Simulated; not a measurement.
# Zr3Zn: convergence with xc grid

Input of the first run (xc grid 1); the others differ in this setting and in those tied to it:

The input input.yaml:

```yaml
crystal:
  lattice:
    - [-2.14017787, 2.14017787, 4.49100521]
    - [2.14017787, -2.14017787, 4.49100521]
    - [2.14017787, 2.14017787, -4.49100521]
  atoms:
    - { symbol: Zr, position: [0.500639, 0.507214, -0.000327] }
    - { symbol: Zr, position: [0.250809, 0.74085, 0.491469] }
    - { symbol: Zr, position: [0.743608, 0.245116, 0.494895] }
    - { symbol: Zn, position: [0.006661, -0.002024, 0.001125] }
hamiltonian:
  xc: pbesol
  pseudopotentials: { kind: paw }
kpoints:
  mp_grid: { grid: [5, 5, 6] }
scf:
  occupations: { method: gaussian, width: 0.05 }
output:
  forces: true
  stress: true
  eigenvalues: true
basis:
  xc_grid: 1
```

Potentials or basis: built-in PAW.

Launch:

```console
$ dft run input.yaml --threads 2 --pin off --max-ram 5632MiB --backend cpu --events-out ev --progress --plain --runs-dir out
```

The cell isn't the ideal one: atoms moved at random, drawn with an rms of 0.05 Å.

The cell comes from a database or a generator and needn't be the stable form of this composition.

Hardware: 2 threads of Arm Neoverse V2, on a shared host.

| xc grid | energy less the tightest run, at zero smearing (meV/atom) | SCF cycles | CPU time (s) | peak memory (GiB) |
| --- | --- | --- | --- | --- |
| 1 | 0.00 | 7 | 16 | 0.42 |
| 2 | 0.00 | 7 | 16 | 0.43 |
| 3 | 0.00 | 7 | 16 | 0.47 |
| 4 | 0.00 | 7 | 17 | 0.56 |
| 5 | 0.00 | 7 | 19 | 0.73 |

Against the tightest run, the energy stays within 1 meV/atom from 1 on. The tightest run that finished is the yardstick and may itself not be fully converged.
